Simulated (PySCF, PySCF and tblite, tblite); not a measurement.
# C12H9F: conformers and averaged spectra

Which conformers does C12H9F (`Fc1ccccc1-c1ccccc1`) populate, and what do their averaged NMR parameters look like?

Computed with tblite 0.8.0 (tight binding) and PySCF 2.14.0 (DFT, with response routines of our own); each step states its level. Atoms count from 0 throughout.

### Step 1. The starting structure

22 atoms, charge 0, multiplicity 1; geometry from: MMFF94s geometry.

Bonds of the start (Å): C10–C11 1.39, C10–H19 1.10, C11–C12 1.40, C11–H20 1.08, C12–H21 1.09, C1–C2 1.38, C1–C6 1.41, C2–C3 1.39, C2–H13 1.09, C3–C4 1.40, C3–H14 1.09, C4–C5 1.40, C4–H15 1.09, C5–C6 1.41, C5–H16 1.09, C6–C7 1.48, C7–C12 1.40, C7–C8 1.40, C8–C9 1.39, C8–H17 1.09, C9–C10 1.40, C9–H18 1.09, F0–C1 1.34.

### Step 2. GFN2-xTB relaxation, conformer 1

Job settings and geometry (Å):

```
{"job": {"xc": "GFN2-xTB", "basis": "xTB", "kind": "relax"}, "charge": 0, "multiplicity": 1}
F     -0.852200     2.377300     0.026900
C     -1.487600     1.196900    -0.051400
C     -2.866400     1.187300    -0.115600
C     -3.565200    -0.008400    -0.209200
C     -2.856600    -1.216700    -0.196100
C     -1.463200    -1.206600    -0.129200
C     -0.738900     0.004300    -0.049100
C      0.738700     0.003900     0.040000
C      1.413400     0.726200     1.029000
C      2.799700     0.718000     1.114400
C      3.547700    -0.024600     0.197600
C      2.899800    -0.755900    -0.792200
C      1.502900    -0.739900    -0.864000
H     -3.406200     2.134800    -0.119000
H     -4.652900    -0.013600    -0.258500
H     -3.390600    -2.160300    -0.250100
H     -0.928100    -2.154000    -0.113500
H      0.845300     1.310300     1.752700
H      3.303600     1.296300     1.891500
H      4.640700    -0.027400     0.267700
H      3.479800    -1.321900    -1.506400
H      1.025900    -1.306500    -1.666500
```

Command:

```
OMP_NUM_THREADS=1 python ens_run.py task.json out
```

The driver reads the study from task.json and runs its stages one after another.

The program printed:

```text
step      E/eV     max force
  0    -952.19699    0.990
  1    -952.23280    0.368
  2    -952.24808    0.291
  3    -952.25884    0.152
  4    -952.26110    0.104
  5    -952.26320    0.124
  6    -952.26484    0.169
  7    -952.26775    0.165
  8    -952.27029    0.099
  9    -952.27202    0.080
 10    -952.27287    0.072
 11    -952.27337    0.054
 12    -952.27364    0.029
 13    -952.27364    0.029
 14    -952.27372    0.024
 15    -952.27378    0.016
 16    -952.27382    0.016
 17    -952.27390    0.013
 18    -952.27393    0.015
 19    -952.27396    0.012
 20    -952.27399    0.013
 21    -952.27402    0.014
 22    -952.27406    0.016
 23    -952.27411    0.019
 24    -952.27417    0.020
 25    -952.27426    0.024
 26    -952.27435    0.028
 27    -952.27445    0.028
 28    -952.27455    0.029
 29    -952.27467    0.030
 30    -952.27478    0.025
 31    -952.27486    0.021
 32    -952.27493    0.015
 33    -952.27499    0.019
 34    -952.27508    0.021
 35    -952.27518    0.027
 36    -952.27532    0.032
 37    -952.27548    0.027
 38    -952.27562    0.024
 39    -952.27571    0.019
 40    -952.27578    0.022
 41    -952.27586    0.025
 42    -952.27597    0.029
 43    -952.27607    0.024
 44    -952.27616    0.022
 45    -952.27621    0.016
 46    -952.27626    0.018
 47    -952.27630    0.016
 48    -952.27632    0.009
 49    -952.27633    0.008
 50    -952.27634    0.008
 51    -952.27635    0.008
 52    -952.27636    0.006
 53    -952.27636    0.004
```

The energy fell by 0.079 eV, and the atoms moved 0.07 Å (root mean square).

### Step 3. Shieldings, conformer 1: CAM-B3LYP/6-31G*

Job settings and geometry (Å):

```
{"job": {"xc": "CAM-B3LYP", "basis": "6-31G*", "kind": "nmr", "pop": true}, "charge": 0, "multiplicity": 1}
F     -0.850941     2.370800     0.114053
C     -1.479869     1.178183     0.009422
C     -2.859196     1.182949    -0.075792
C     -3.532318    -0.018817    -0.204304
C     -2.817978    -1.204349    -0.252112
C     -1.437986    -1.189880    -0.172006
C     -0.731965     0.003894    -0.035707
C      0.737759     0.005365     0.048388
C      1.402499     0.771166     1.002084
C      2.783296     0.752155     1.074566
C      3.517768    -0.026308     0.196217
C      2.864301    -0.790218    -0.756511
C      1.484140    -0.777757    -0.828954
H     -3.385415     2.124100    -0.042363
H     -4.609597    -0.026966    -0.268424
H     -3.339094    -2.144538    -0.350828
H     -0.886869    -2.118296    -0.195771
H      0.836663     1.373943     1.696399
H      3.288372     1.348495     1.820280
H      4.596365    -0.036318     0.251455
H      3.432353    -1.396233    -1.447403
H      0.977300    -1.361985    -1.583539
```

The program printed:

```text
coarse grid: 19704 points
cycle   1  E = -562.2419382113  dE =  3.010e+00  |g| = 5.852e-01  |ddm| = 5.014e+00
cycle   2  E = -562.2486182572  dE = -6.680e-03  |g| = 6.346e-01  |ddm| = 1.226e+00
cycle   3  E = -562.3197763039  dE = -7.116e-02  |g| = 8.327e-02  |ddm| = 6.046e-01
cycle   4  E = -562.3211018485  dE = -1.326e-03  |g| = 3.908e-02  |ddm| = 1.319e-01
cycle   5  E = -562.3214840323  dE = -3.822e-04  |g| = 1.078e-02  |ddm| = 5.221e-02
cycle   6  E = -562.3215120143  dE = -2.798e-05  |g| = 2.661e-03  |ddm| = 1.323e-02
cycle   7  E = -562.3215138746  dE = -1.860e-06  |g| = 6.762e-04  |ddm| = 3.611e-03
final grid: 194448 points
cycle   8  E = -562.2305968739  dE = -2.747e-05  |g| = 5.495e-03  |ddm| = 3.566e-02
cycle   9  E = -562.2305975259  dE = -6.520e-07  |g| = 5.864e-03  |ddm| = 1.102e-02
cycle  10  E = -562.2306040533  dE = -6.527e-06  |g| = 6.985e-04  |ddm| = 5.877e-03
cycle  11  E = -562.2306041492  dE = -9.583e-08  |g| = 1.363e-04  |ddm| = 8.007e-04
cycle  12  E = -562.2306041529  dE = -3.764e-09  |g| = 5.954e-05  |ddm| = 2.160e-04
cycle  13  E = -562.2306041538  dE = -8.336e-10  |g| = 2.214e-05  |ddm| = 8.746e-05
converged SCF energy = -562.2306041538

GIAO shielding tensors (ppm)
atom      isotropic    diamagn.    paramagn.     s11        s22        s33       span
  0 F      317.381     480.073    -162.692    244.426    309.353    398.364    153.938
  1 C       38.646     252.022    -213.376    -35.702     50.450    101.189    136.891
  2 C       82.020     260.751    -178.730      3.279     66.512    176.270    172.991
  3 C       71.188     255.686    -184.498    -25.210     55.543    183.231    208.441
  4 C       75.935     256.891    -180.957    -21.346     62.932    186.218    207.564
  5 C       68.375     263.377    -195.002    -23.318     56.837    171.606    194.924
  6 C       67.609     261.086    -193.477      5.355     27.136    170.335    164.981
  7 C       62.567     256.904    -194.337    -26.931     36.452    178.180    205.111
  8 C       69.209     263.759    -194.550    -25.060     53.553    179.136    204.196
  9 C       71.691     256.748    -185.057    -27.279     57.217    185.135    212.414
 10 C       72.474     254.989    -182.514    -26.749     57.400    186.772    213.520
 11 C       71.158     256.832    -185.674    -29.078     57.568    184.984    214.062
 12 C       71.110     264.128    -193.018    -23.469     61.074    175.724    199.193
 13 H       25.379      28.634      -3.255     21.749     25.613     28.774      7.024
 14 H       25.021      25.622      -0.602     21.454     25.881     27.727      6.273
 15 H       25.188      28.322      -3.134     21.499     25.889     28.175      6.676
 16 H       24.908      35.174     -10.266     20.272     23.978     30.474     10.203
 17 H       24.653      35.178     -10.525     19.846     23.411     30.703     10.856
 18 H       24.964      28.352      -3.388     21.310     25.413     28.168      6.858
 19 H       25.025      25.647      -0.622     21.583     25.662     27.831      6.248
 20 H       24.925      28.436      -3.510     21.273     25.325     28.177      6.904
 21 H       24.980      35.459     -10.479     20.412     23.886     30.641     10.229
```

Run time: 69 s. Hardware: 1 thread of Intel Xeon Platinum 8488C, shared host; peak memory 1.1 GiB.

This run: HOMO -7.54 eV, LUMO 0.58 eV; dipole 1.20 D.

### Step 4. The ensemble: properties at CAM-B3LYP/6-31G*

Job settings and geometry (Å):

```
{"job": {"study": "conf", "smiles": "Fc1ccccc1-c1ccccc1", "search": {"seed": 2546, "n_embed": 60, "ff_keep": 14, "window": 3.0, "nmax": 10, "temps": [200, 250, 298.15, 350, 400], "t_ref": 298.15, "order": 0.002}, "level": {"nmr": {"xc": "CAM-B3LYP", "basis": "6-31G*"}}, "kind": "conf"}, "charge": 0, "multiplicity": 1}
F     -0.850941     2.370800     0.114053
C     -1.479869     1.178183     0.009422
C     -2.859196     1.182949    -0.075792
C     -3.532318    -0.018817    -0.204304
C     -2.817978    -1.204349    -0.252112
C     -1.437986    -1.189880    -0.172006
C     -0.731965     0.003894    -0.035707
C      0.737759     0.005365     0.048388
C      1.402499     0.771166     1.002084
C      2.783296     0.752155     1.074566
C      3.517768    -0.026308     0.196217
C      2.864301    -0.790218    -0.756511
C      1.484140    -0.777757    -0.828954
H     -3.385415     2.124100    -0.042363
H     -4.609597    -0.026966    -0.268424
H     -3.339094    -2.144538    -0.350828
H     -0.886869    -2.118296    -0.195771
H      0.836663     1.373943     1.696399
H      3.288372     1.348495     1.820280
H      4.596365    -0.036318     0.251455
H      3.432353    -1.396233    -1.447403
H      0.977300    -1.361985    -1.583539
```

The program printed:

```text
conformer  sym    E(xTB)   E(DFT)   G(298.15 K)  weight  dipole/D
    1     C1      0.000    0.000    0.000   1.0000    1.196

mean shielding (ppm) by class
class atoms           200 K      250 K   298.15 K      350 K      400 K
  0 F  0            317.381    317.381    317.381    317.381    317.381
  1 C  1             38.646     38.646     38.646     38.646     38.646
  2 C  2              82.02      82.02      82.02      82.02      82.02
  3 C  3             71.188     71.188     71.188     71.188     71.188
  4 C  4             75.934     75.934     75.934     75.934     75.934
  5 C  5             68.375     68.375     68.375     68.375     68.375
  6 C  6             67.609     67.609     67.609     67.609     67.609
  7 C  7             62.567     62.567     62.567     62.567     62.567
  8 C  8,12          70.159     70.159     70.159     70.159     70.159
  9 C  9,11          71.424     71.424     71.424     71.424     71.424
 10 C  10            72.474     72.474     72.474     72.474     72.474
 11 H  13            25.379     25.379     25.379     25.379     25.379
 12 H  14            25.021     25.021     25.021     25.021     25.021
 13 H  15            25.188     25.188     25.188     25.188     25.188
 14 H  16            24.908     24.908     24.908     24.908     24.908
 15 H  17,21         24.817     24.817     24.817     24.817     24.817
 16 H  18,20         24.944     24.944     24.944     24.944     24.944
 17 H  19            25.025     25.025     25.025     25.025     25.025
```

The search (ETKDG and KDG, MMFF94s, GFN2-xTB) embedded 60 structures, kept 1 distinct ones after the force field and 1 after xTB; 1 was carried on (window 3.0 kcal/mol at the search's own energies). Energies: CAM-B3LYP/6-31G* with D3(BJ).

The conformers at 298 K:

```csv
no.,group,mirror pair,ΔE xTB,ΔE DFT,ΔG,weight (%),μ (D),C1–C6–C7–C8 (°),"A, B, C (GHz)"
1,C1,yes,0.00,0.00,0.00,100.0,1.20,46,"1.91, 0.54, 0.45"
```

Energies in kcal/mol. ΔG holds xTB vibrations and rotation, symmetry numbers and mirror pairs.

Shifts against references run at the same level (19F CFCl3 206.2, 1H TMS 32.47, 13C TMS 195.1 ppm of shielding), by class of atoms, at 298 K:

```csv
atoms,environment,average,measured
C1,aromatic carbon bearing fluorine,156.4,–
C7,substituted aromatic carbon,132.5,–
C6,substituted aromatic carbon,127.4,–
C5,aromatic CH,126.7,–
"C8, C12",aromatic CH,124.9,–
C3,aromatic CH,123.9,–
"C9, C11",aromatic CH,123.6,–
C10,aromatic CH,122.6,–
C4,aromatic CH,119.1,–
C2,aromatic CH,113.0,–
"H17, H21",hydrogen on an aromatic CH,7.65,–
H16,hydrogen on an aromatic CH,7.56,–
"H18, H20",hydrogen on an aromatic CH,7.52,–
H14,hydrogen on an aromatic CH,7.44,–
H19,hydrogen on an aromatic CH,7.44,–
H15,hydrogen on an aromatic CH,7.28,–
H13,hydrogen on an aromatic CH,7.09,–
F0,aryl fluorine,-111.2,-118.6
```

Measured: G. Saielli, R. Bini, A. Bagno, Computational 19F NMR. 2. Organic compounds, RSC Adv. 2014, ESI (exp. from Berger-Braun-Kalinowski 1994 and Everett 1995).

Effective distances for nuclear Overhauser effects, ⟨r⁻⁶⟩^(−1/6) over all pairs of two classes (Å): H15···H16 2.46; H14···H15 2.47; H18···H19 2.47; H13···H14 2.49; H16···H17 2.73; H17···H18 2.75.

### Step 5. Shieldings, conformer 1: PW91/6-31G*

The job, as its differences from that of step 3:

```diff
@@ -1,2 +1,2 @@
-{"job": {"xc": "CAM-B3LYP", "basis": "6-31G*", "kind": "nmr", "pop": true}, "charge": 0, "multiplicity": 1}
+{"job": {"xc": "PW91", "basis": "6-31G*", "grid": 1, "kind": "nmr", "pop": false}, "charge": 0, "multiplicity": 1}
 F     -0.850941     2.370800     0.114053
```

The program printed:

```text
final grid: 89712 points
cycle   1  E = -562.1589143278  dE =  2.019e+00  |g| = 7.634e-01  |ddm| = 5.162e+00
cycle   2  E = -561.9978102193  dE =  1.611e-01  |g| = 1.146e+00  |ddm| = 2.156e+00
cycle   3  E = -562.2854022470  dE = -2.876e-01  |g| = 2.690e-01  |ddm| = 1.425e+00
cycle   4  E = -562.3047053949  dE = -1.930e-02  |g| = 7.900e-02  |ddm| = 3.847e-01
cycle   5  E = -562.3062140396  dE = -1.509e-03  |g| = 3.888e-02  |ddm| = 1.284e-01
cycle   6  E = -562.3065845619  dE = -3.705e-04  |g| = 9.187e-03  |ddm| = 4.843e-02
cycle   7  E = -562.3065966708  dE = -1.211e-05  |g| = 6.352e-03  |ddm| = 1.674e-02
cycle   8  E = -562.3066086535  dE = -1.198e-05  |g| = 9.375e-04  |ddm| = 7.916e-03
cycle   9  E = -562.3066088109  dE = -1.574e-07  |g| = 4.446e-04  |ddm| = 1.521e-03
cycle  10  E = -562.3066088640  dE = -5.309e-08  |g| = 1.320e-04  |ddm| = 6.101e-04
cycle  11  E = -562.3066088672  dE = -3.221e-09  |g| = 7.694e-05  |ddm| = 2.308e-04
cycle  12  E = -562.3066088689  dE = -1.668e-09  |g| = 1.450e-05  |ddm| = 9.340e-05
cycle  13  E = -562.3066088689  dE = -3.388e-11  |g| = 8.669e-06  |ddm| = 2.262e-05
converged SCF energy = -562.3066088689

GIAO shielding tensors (ppm)
atom      isotropic    diamagn.    paramagn.     s11        s22        s33       span
  0 F      287.031     479.383    -192.352    205.228    271.170    384.696    179.468
  1 C       38.483     252.426    -213.943    -23.663     45.969     93.142    116.804
  2 C       83.114     260.426    -177.313     10.478     67.547    171.316    160.838
  3 C       72.552     254.809    -182.257    -15.942     56.889    176.709    192.651
  4 C       77.073     256.432    -179.359    -12.966     63.345    180.840    193.806
  5 C       69.907     263.533    -193.625    -14.007     57.937    165.792    179.799
  6 C       68.191     261.117    -192.926     13.553     26.662    164.359    150.806
  7 C       63.243     256.589    -193.346    -17.256     35.025    171.960    189.216
  8 C       70.577     263.917    -193.341    -16.610     54.206    174.134    190.745
  9 C       72.799     256.259    -183.460    -18.684     57.446    179.635    198.320
 10 C       73.728     254.208    -180.479    -18.233     57.930    181.487    199.720
 11 C       71.963     256.343    -184.380    -21.164     57.659    179.394    200.558
 12 C       72.316     264.348    -192.031    -15.050     61.125    170.873    185.923
 13 H       25.470      28.622      -3.153     22.073     25.609     28.727      6.654
 14 H       25.060      25.622      -0.562     21.590     25.838     27.752      6.162
 15 H       25.216      28.292      -3.076     21.718     25.784     28.148      6.429
 16 H       24.968      35.169     -10.200     20.528     24.027     30.350      9.821
 17 H       24.663      35.207     -10.544     20.031     23.385     30.574     10.543
 18 H       24.972      28.312      -3.339     21.454     25.343     28.120      6.666
 19 H       25.033      25.618      -0.585     21.742     25.546     27.812      6.070
 20 H       24.914      28.392      -3.478     21.399     25.201     28.143      6.744
 21 H       25.004      35.439     -10.434     20.657     23.871     30.485      9.828
```

Wall time 51 s (1 thread of Intel Xeon Platinum 8488C, shared host); peak memory 0.97 GiB.

In short: HOMO -5.48 eV, LUMO -1.41 eV; dipole 0.98 D.

### Step 6. Single-point energy, conformer 1: BHandHLYP/6-31G*

The job, as its differences from that of step 5:

```diff
@@ -1,2 +1,2 @@
-{"job": {"xc": "PW91", "basis": "6-31G*", "grid": 1, "kind": "nmr", "pop": false}, "charge": 0, "multiplicity": 1}
+{"job": {"xc": "BHandHLYP", "basis": "6-31G*", "kind": "sp"}, "charge": 0, "multiplicity": 1}
 F     -0.850941     2.370800     0.114053
```

The program printed:

```text
coarse grid: 19704 points
cycle   1  E = -562.1871758215  dE =  3.112e+00  |g| = 5.798e-01  |ddm| = 4.926e+00
cycle   2  E = -562.2145414423  dE = -2.737e-02  |g| = 5.466e-01  |ddm| = 1.134e+00
cycle   3  E = -562.2689749546  dE = -5.443e-02  |g| = 9.098e-02  |ddm| = 5.456e-01
cycle   4  E = -562.2704447145  dE = -1.470e-03  |g| = 5.069e-02  |ddm| = 1.572e-01
cycle   5  E = -562.2711401743  dE = -6.955e-04  |g| = 1.133e-02  |ddm| = 6.537e-02
cycle   6  E = -562.2711709191  dE = -3.074e-05  |g| = 2.461e-03  |ddm| = 1.367e-02
cycle   7  E = -562.2711724997  dE = -1.581e-06  |g| = 8.231e-04  |ddm| = 3.446e-03
final grid: 194448 points
cycle   8  E = -562.2119059505  dE = -1.735e-05  |g| = 3.858e-03  |ddm| = 2.756e-02
cycle   9  E = -562.2119067816  dE = -8.311e-07  |g| = 3.748e-03  |ddm| = 7.547e-03
cycle  10  E = -562.2119096727  dE = -2.891e-06  |g| = 4.534e-04  |ddm| = 3.755e-03
cycle  11  E = -562.2119097166  dE = -4.389e-08  |g| = 1.448e-04  |ddm| = 6.072e-04
cycle  12  E = -562.2119097215  dE = -4.871e-09  |g| = 6.986e-05  |ddm| = 2.305e-04
cycle  13  E = -562.2119097227  dE = -1.192e-09  |g| = 1.309e-05  |ddm| = 8.733e-05
cycle  14  E = -562.2119097227  dE = -4.138e-11  |g| = 3.853e-06  |ddm| = 1.787e-05
converged SCF energy = -562.2119097227
```

Run time: 26 s. Hardware: 1 thread of Intel Xeon Platinum 8488C, shared host; peak memory 0.82 GiB.

In short: HOMO -7.19 eV, LUMO 0.48 eV; dipole 1.33 D.

### Step 7. Boltzmann average: properties at PW91/6-31G*

The job, as its differences from that of step 4:

```diff
@@ -1,2 +1,2 @@
-{"job": {"study": "conf", "smiles": "Fc1ccccc1-c1ccccc1", "search": {"seed": 2546, "n_embed": 60, "ff_keep": 14, "window": 3.0, "nmax": 10, "temps": [200, 250, 298.15, 350, 400], "t_ref": 298.15, "order": 0.002}, "level": {"nmr": {"xc": "CAM-B3LYP", "basis": "6-31G*"}}, "kind": "conf"}, "charge": 0, "multiplicity": 1}
+{"job": {"study": "conf", "smiles": "Fc1ccccc1-c1ccccc1", "search": {"seed": 2546, "n_embed": 60, "ff_keep": 14, "window": 3.0, "nmax": 10, "temps": [200, 250, 298.15, 350, 400], "t_ref": 298.15, "order": 0.002}, "level": {"nmr": {"xc": "PW91", "basis": "6-31G*", "grid": 1}, "sp": {"xc": "BHandHLYP", "basis": "6-31G*"}, "change": "PW91/6-31G*; energies BHandHLYP/6-31G*; grid level 1", "top": 4}, "kind": "conf"}, "charge": 0, "multiplicity": 1}
 F     -0.850941     2.370800     0.114053
```

The program printed:

```text
conformer  sym    E(xTB)   E(DFT)   G(298.15 K)  weight  dipole/D
    1     C1      0.000    0.000    0.000   1.0000    1.335

mean shielding (ppm) by class
class atoms           200 K      250 K   298.15 K      350 K      400 K
  0 F  0            287.031    287.031    287.031    287.031    287.031
  1 C  1             38.483     38.483     38.483     38.483     38.483
  2 C  2             83.114     83.114     83.114     83.114     83.114
  3 C  3             72.552     72.552     72.552     72.552     72.552
  4 C  4             77.073     77.073     77.073     77.073     77.073
  5 C  5             69.907     69.907     69.907     69.907     69.907
  6 C  6             68.191     68.191     68.191     68.191     68.191
  7 C  7             63.243     63.243     63.243     63.243     63.243
  8 C  8,12          71.446     71.446     71.446     71.446     71.446
  9 C  9,11          72.381     72.381     72.381     72.381     72.381
 10 C  10            73.728     73.728     73.728     73.728     73.728
 11 H  13             25.47      25.47      25.47      25.47      25.47
 12 H  14             25.06      25.06      25.06      25.06      25.06
 13 H  15            25.216     25.216     25.216     25.216     25.216
 14 H  16            24.968     24.968     24.968     24.968     24.968
 15 H  17,21         24.834     24.834     24.834     24.834     24.834
 16 H  18,20         24.943     24.943     24.943     24.943     24.943
 17 H  19            25.033     25.033     25.033     25.033     25.033
```

Against the first level, at 298 K (shifts, ppm; largest changes first):

```csv
atoms,CAM-B3LYP/6-31G*,PW91/6-31G*,change
F0,-111.2,-128.7,-17.4
C5,126.7,121.8,-4.9
C3,123.9,119.1,-4.7
"C8, C12",124.9,120.2,-4.7
C10,122.6,118.0,-4.6
C4,119.1,114.6,-4.5
C2,113.0,108.6,-4.5
"C9, C11",123.6,119.3,-4.3
C7,132.5,128.4,-4.1
C6,127.4,123.5,-4.0
```

Weights: from CAM-B3LYP/6-31G* energies 1: 100 %; from BHandHLYP/6-31G* energies 1: 100 % (with a dispersion term where the level has one and the same thermal terms, so they don't follow from the SCF energies alone).

### Step 8. Outcome

| quantity | value |
| --- | --- |
| conformers | 1; the first in weight is no. 1 (C1), 100 % at 298 K |
| root-mean-square dipole | 1.20 D |
| averaged 13C shifts (CAM-B3LYP/6-31G*) | 156.4, 132.5, 127.4, 126.7, 124.9, 123.9, 123.6, 122.6, 119.1, 113.0 ppm |
| averaged 1H shifts (CAM-B3LYP/6-31G*) | 7.65, 7.56, 7.52, 7.44, 7.44, 7.28, 7.09 ppm |
| averaged 19F shifts (CAM-B3LYP/6-31G*) | -111.2 ppm |

What this shows: The search found one conformer in the window, so the averages are its own values. Against 1 measured 19F shift the average misses by 7.4 ppm. Vibration and solvent are missing from the shifts, so part of that gap is not the functional's. Between CAM-B3LYP/6-31G* and PW91/6-31G*, F0 changes most, by 17.4 ppm.
